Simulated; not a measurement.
# Ca: a listed cell, distorted in several ways, part 2 of 2

Aim: see how energy, forces, stress and gap of Ca answer to random distortions, further strains and shifts, swapped elements, distortions that keep the symmetry. Nothing is relaxed unless a step says so.

DFT PBEsol, scalar-relativistic, plane waves, PAW. Earlier steps stand in the parts before.

## 8. One element swapped, cell strained: Ca → Mg

File input.yaml:

```yaml
crystal:
  lattice:
    - [-1.8796070261, 1.8796070261, 1.8718590822]
    - [1.8796070261, -1.8796070261, 1.8718590822]
    - [1.8796070261, 1.8796070261, -1.8718590822]
  atoms:
    - { symbol: Mg, position: [0.5, 0.5, 0.0] }
basis:
  ecutwfc: 420
kpoints:
  mp_grid: { grid: [16, 16, 16] }
hamiltonian:
  xc: pbesol
scf:
  occupations: { method: gaussian, width: 0.1 }
output:
  forces: true
  stress: true
  eigenvalues: true
  populations: true
```

On the command line:

```sh
> dft run input.yaml --threads 1 --pin off --max-ram 1331MiB --backend cpu --events-out ev --progress --plain --runs-dir out
```

The program printed, shortened:

```text
Warning: RAYON_NUM_THREADS=1 ignored (pool sized by the plan → 1); use --threads N
[...]
Pseudopotentials: kind: paw
Pseudopotential: Mg, paw, valence charge 10, recommended cutoff 420 eV (normal), Mg.paw
Functional definition: PBEsol
[...]
Crystal: 1 atoms, lattice volume = 26.453 Å³
Basis set: ecut = 420 eV, 531 PW (Γ), exchange–correlation on 48×48×48 points (8 copies of the dense FFT grid, shifted against one another)
Bands: 9, of which v1, the nominal top of the filled ones, is band 5 counted from 1 (4 counted from 0)
Symmetry: 16 space group operations
Space group: I4/mmm (ITA 139), of the structure as read, at distance tolerance 3.0e-5 Å
k-points: 349 of 4096
[...]
SCF iter   1: F=—  HF=-1911.964208 eV  |F-HF|=—  |Δ(HF+E_count)|=         —  Δρ=1.42e-3  dr2=1.95e-4  ethr=1.77e-3  ⟨swp⟩=5.4  Hψ=21880  notcnv=0
[...]
SCF iter   6: F=-1911.963965 eV  HF=-1911.963965 eV  |F-HF|=2.09e-8  |Δ(HF+E_count)|=   2.24e-7  Δρ=1.01e-5  dr2=8.05e-9  ethr=1.00e-9  ⟨swp⟩=5.0  Hψ=14250  notcnv=0
[...]
SCF converged after 6 iterations
Free energy (F): -1911.963965 eV
[...]
E sigma→0 (E₀):  -1911.962775 eV
Entropy (-TS):   -0.002380 eV (-2.380 meV/atom)
Fermi energy:    4.546672 eV
[...]
--- Forces (eV/Å), atoms counted from 1 ---
  atom   1  Mg     0.00000000     0.00000000    -0.00000000
[...]
--- Stress (GPa, compression-positive) ---
       -4.213326       0.000000       0.000000
        0.000000      -4.213326      -0.000000
        0.000000       0.000000      -4.179813
  P = ⅓ Tr σ = -4.2022 GPa (-42.022 kbar)
--- Band table (eV; the first three rows and the last of 349) ---
  k-point 0: bands = ["-71.3688", "-38.3001", "-38.3001", "-38.2998", "-1.8210", "16.5774", "16.6517", "16.6517", "17.8439"]
[...]
--- Löwdin populations: 1 site ---
  site symbol       q [e]
     0     Mg      9.4907
  spilling = 0.050926 (of n_electrons = 10.000000)
```

Wall time 14 s (1 thread of an x86-64 CPU, shared host); peak memory 0.36 GiB.

Per atom:

```csv
atom,Löwdin electrons
Mg1,9.49
```

The Löwdin counts miss 0.51 of the 10 electrons, which the atomic orbitals do not span, so they are no charges.

## 9. Random moves and strain, cell strained

What differs from the listed cell: strain xx, yy, zz, yz, xz, xy = +3.1, +2.7, +2.2, +0.0, +0.0, +1.0 %.

File input.yaml:

```yaml
crystal:
  lattice:
    - [-2.2506114361, 2.2415696415, 2.2441635295]
    - [2.2512702705, -2.2420088644, 2.245266132]
    - [2.2947155342, 2.2861129625, -2.2446045705]
  atoms:
    - { symbol: Ca, position: [0.5, 0.5, 0.0] }
basis:
  ecutwfc: 420
kpoints:
  mp_grid: { grid: [12, 12, 12] }
hamiltonian:
  xc: pbesol
scf:
  occupations: { method: gaussian, width: 0.1 }
output:
  forces: true
  stress: true
  eigenvalues: true
```

On the command line:

```sh
> dft run input.yaml --threads 1 --pin off --max-ram 1331MiB --backend cpu --events-out ev --progress --plain --runs-dir out
```

The program printed, shortened:

```text
Warning: RAYON_NUM_THREADS=1 ignored (pool sized by the plan → 1); use --threads N
[...]
[... 3 set-up lines as earlier in the session ...]
[...]
Crystal: 1 atoms, lattice volume = 46.198 Å³
Basis set: ecut = 420 eV, 939 PW (Γ), exchange–correlation on 54×54×54 points (8 copies of the dense FFT grid, shifted against one another)
Bands: 9, of which v1, the nominal top of the filled ones, is band 5 counted from 1 (4 counted from 0)
[... 1 set-up line as earlier in the session ...]
Space group: P-1 (ITA 2), of the structure as read, at distance tolerance 3.6e-5 Å
k-points: 868 of 1728
[...]
SCF iter   1: F=—  HF=-1793.682854 eV  |F-HF|=—  |Δ(HF+E_count)|=         —  Δρ=2.27e-3  dr2=2.71e-3  ethr=1.77e-3  ⟨swp⟩=5.9  Hψ=64276  notcnv=0
[...]
SCF iter   6: F=-1793.681837 eV  HF=-1793.681837 eV  |F-HF|=2.83e-10  |Δ(HF+E_count)|=   1.93e-8  Δρ=1.32e-6  dr2=7.07e-10  ethr=1.00e-9  ⟨swp⟩=4.9  Hψ=38707  notcnv=0
[...]
SCF converged after 6 iterations
Free energy (F): -1793.681837 eV
[...]
E sigma→0 (E₀):  -1793.677421 eV
Entropy (-TS):   -0.008832 eV (-8.832 meV/atom)
Fermi energy:    4.329957 eV
[...]
--- Forces (eV/Å), atoms counted from 1 ---
  atom   1  Ca     0.00000000     0.00000000     0.00000000
[...]
--- Stress (GPa, compression-positive) ---
       -1.861152      -0.196411      -0.003031
       -0.196411      -1.866960       0.002106
       -0.003031       0.002106      -1.860688
  P = ⅓ Tr σ = -1.8629 GPa (-18.629 kbar)
--- Band table (eV; the first three rows and the last of 868) ---
  k-point 0: bands = ["-37.8034", "-18.8034", "-18.8034", "-18.8017", "0.4104", "6.4276", "6.4356", "6.5382", "7.4128"]
[...]
```

Wall time 42 s (1 thread of an x86-64 CPU, shared host); peak memory 0.63 GiB.

## 10. A distortion that keeps the symmetry

The change: strain xx, yy, zz, yz, xz, xy = -0.8, -0.8, -2.3, +0.0, +0.0, +0.0 %.

File input.yaml:

```yaml
crystal:
  lattice:
    - [-2.1867252865, 2.1867252865, 2.1447696457]
    - [2.1867252865, -2.1867252865, 2.1447696457]
    - [2.1867252865, 2.1867252865, -2.1447696457]
  atoms:
    - { symbol: Ca, position: [0.5, 0.5, 0.0] }
basis:
  ecutwfc: 420
kpoints:
  mp_grid: { grid: [14, 14, 14] }
hamiltonian:
  xc: pbesol
scf:
  occupations: { method: gaussian, width: 0.1 }
output:
  forces: true
  stress: true
  eigenvalues: true
```

On the command line:

```sh
> dft run input.yaml --threads 1 --pin off --max-ram 1331MiB --backend cpu --events-out ev --progress --plain --runs-dir out
```

The program printed, shortened:

```text
Warning: RAYON_NUM_THREADS=1 ignored (pool sized by the plan → 1); use --threads N
[...]
[... 3 set-up lines as earlier in the session ...]
[...]
Crystal: 1 atoms, lattice volume = 41.023 Å³
Basis set: ecut = 420 eV, 783 PW (Γ), exchange–correlation on 54×54×54 points (8 copies of the dense FFT grid, shifted against one another)
Bands: 9, of which v1, the nominal top of the filled ones, is band 5 counted from 1 (4 counted from 0)
[... 1 set-up line as earlier in the session ...]
Space group: I4/mmm (ITA 139), of the structure as read, at distance tolerance 3.4e-5 Å
k-points: 244 of 2744
[...]
SCF iter   1: F=—  HF=-1793.720220 eV  |F-HF|=—  |Δ(HF+E_count)|=         —  Δρ=2.36e-3  dr2=1.99e-3  ethr=1.77e-3  ⟨swp⟩=6.1  Hψ=18266  notcnv=0
[...]
SCF iter   6: F=-1793.719533 eV  HF=-1793.719533 eV  |F-HF|=1.61e-10  |Δ(HF+E_count)|=   5.83e-9  Δρ=1.90e-6  dr2=1.37e-9  ethr=6.12e-10  ⟨swp⟩=2.2  Hψ=6883  notcnv=0
[...]
SCF converged after 6 iterations
Free energy (F): -1793.719533 eV
[...]
E sigma→0 (E₀):  -1793.715410 eV
Entropy (-TS):   -0.008245 eV (-8.245 meV/atom)
Fermi energy:    5.132029 eV
[...]
--- Forces (eV/Å), atoms counted from 1 ---
  atom   1  Ca     0.00000000     0.00000000    -0.00000000
[...]
--- Stress (GPa, compression-positive) ---
       -0.231437       0.000000       0.000000
        0.000000      -0.231437       0.000000
        0.000000      -0.000000      -0.299381
  P = ⅓ Tr σ = -0.2541 GPa (-2.541 kbar)
--- Band table (eV; the first three rows and the last of 244) ---
  k-point 0: bands = ["-36.7040", "-17.6954", "-17.6910", "-17.6910", "0.9945", "7.3843", "7.4755", "7.4755", "8.4817"]
[...]
```

Wall time 12 s (1 thread of an x86-64 CPU, shared host); peak memory 0.38 GiB.

## 11. Variant: ecutwfc 700 eV

input.yaml: that of step 10 with these lines changed.

```diff
@@ -8,3 +8,3 @@
 basis:
-  ecutwfc: 420
+  ecutwfc: "700 eV"
 kpoints:
@@ -17,3 +17,3 @@
   forces: true
+  eigenvalues: true
   stress: true
-  eigenvalues: true
```

On the command line:

```sh
> dft run input.yaml --threads 1 --pin off --max-ram 1331MiB --backend cpu --events-out ev --progress --plain --runs-dir out
```

The program printed, shortened:

```text
Warning: RAYON_NUM_THREADS=1 ignored (pool sized by the plan → 1); use --threads N
[...]
[... 3 set-up lines as earlier in the session ...]
[...]
Crystal: 1 atoms, lattice volume = 41.023 Å³
Basis set: ecut = 700 eV, 1713 PW (Γ), exchange–correlation on 72×72×72 points (8 copies of the dense FFT grid, shifted against one another)
Bands: 9, of which v1, the nominal top of the filled ones, is band 5 counted from 1 (4 counted from 0)
[... 2 set-up lines as earlier in the session ...]
k-points: 244 of 2744
[...]
SCF iter   1: F=—  HF=-1793.720359 eV  |F-HF|=—  |Δ(HF+E_count)|=         —  Δρ=2.36e-3  dr2=1.98e-3  ethr=1.77e-3  ⟨swp⟩=6.1  Hψ=18428  notcnv=0
[...]
SCF iter   6: F=-1793.719605 eV  HF=-1793.719605 eV  |F-HF|=4.37e-11  |Δ(HF+E_count)|=   4.44e-9  Δρ=1.83e-6  dr2=1.15e-9  ethr=4.74e-10  ⟨swp⟩=2.1  Hψ=7477  notcnv=0
[...]
SCF converged after 6 iterations
Free energy (F): -1793.719605 eV
[...]
E sigma→0 (E₀):  -1793.715483 eV
Entropy (-TS):   -0.008245 eV (-8.245 meV/atom)
Fermi energy:    5.132027 eV
[...]
--- Forces (eV/Å), atoms counted from 1 ---
  atom   1  Ca     0.00000000     0.00000000     0.00000000
[...]
--- Stress (GPa, compression-positive) ---
       -0.231529       0.000000       0.000000
        0.000000      -0.231529      -0.000000
        0.000000      -0.000000      -0.299482
  P = ⅓ Tr σ = -0.2542 GPa (-2.542 kbar)
--- Band table (eV; the first three rows and the last of 244) ---
  k-point 0: bands = ["-36.7041", "-17.6954", "-17.6909", "-17.6909", "0.9944", "7.3843", "7.4755", "7.4755", "8.4816"]
[...]
```

Run time: 21 s. Hardware: 1 thread of an x86-64 CPU, shared host; peak memory 0.5 GiB.

```csv
run,ending,energy change,pressure (GPa),gap (eV),force (eV/Å),cycles,time
step 10,converged,0,-0.3,0.00,0.00,6,12 s
variant,converged,-0.1 meV/atom,-0.3,0.00,0.00,6,21 s
```

Changing the cutoff leaves the energy as it was (-0.1 meV/atom). Cost: 21 s against 12 s.

## 12. All points side by side

This closing draws on all 2 parts.

| step | case | energy (meV/atom) | pressure (GPa) | largest force (eV/Å) | gap on the mesh (eV) |
| --- | --- | --- | --- | --- | --- |
| 2 | a distortion of lower symmetry | +0.0 | -0.9 | 0.00 | 0.00 |
| 3 | a random distortion, cell strained | +11.4 | -1.4 | 0.00 | 0.00 |
| 6 | a distortion of lower symmetry | +37.6 | -2.0 | 0.00 | 0.00 |
| 8 | one element swapped, cell strained: Ca → Mg | n/a | -4.2 | 0.00 | 0.00 |
| 9 | random moves and strain, cell strained | +29.6 | -1.9 | 0.00 | 0.00 |
| 10 | a distortion that keeps the symmetry | -8.4* | -0.3 | 0.00 | 0.00 |

Energies are counted from step 2, with the smearing taken to zero; a star marks another k mesh, which can shift energies by itself, so starred rows don't rank against the others. Other atoms or functionals have another zero of energy (n/a). A gap of 0.00 means none on the mesh at this level.

With one atom in the cell, moving it shifts the whole crystal, so no force arises from that. The distorted cells of the listed formula and level show no gap on the mesh.

The gaps are Kohn-Sham values of a semilocal functional, not quasiparticle or optical gaps. Such gaps usually fall short of the measured ones.
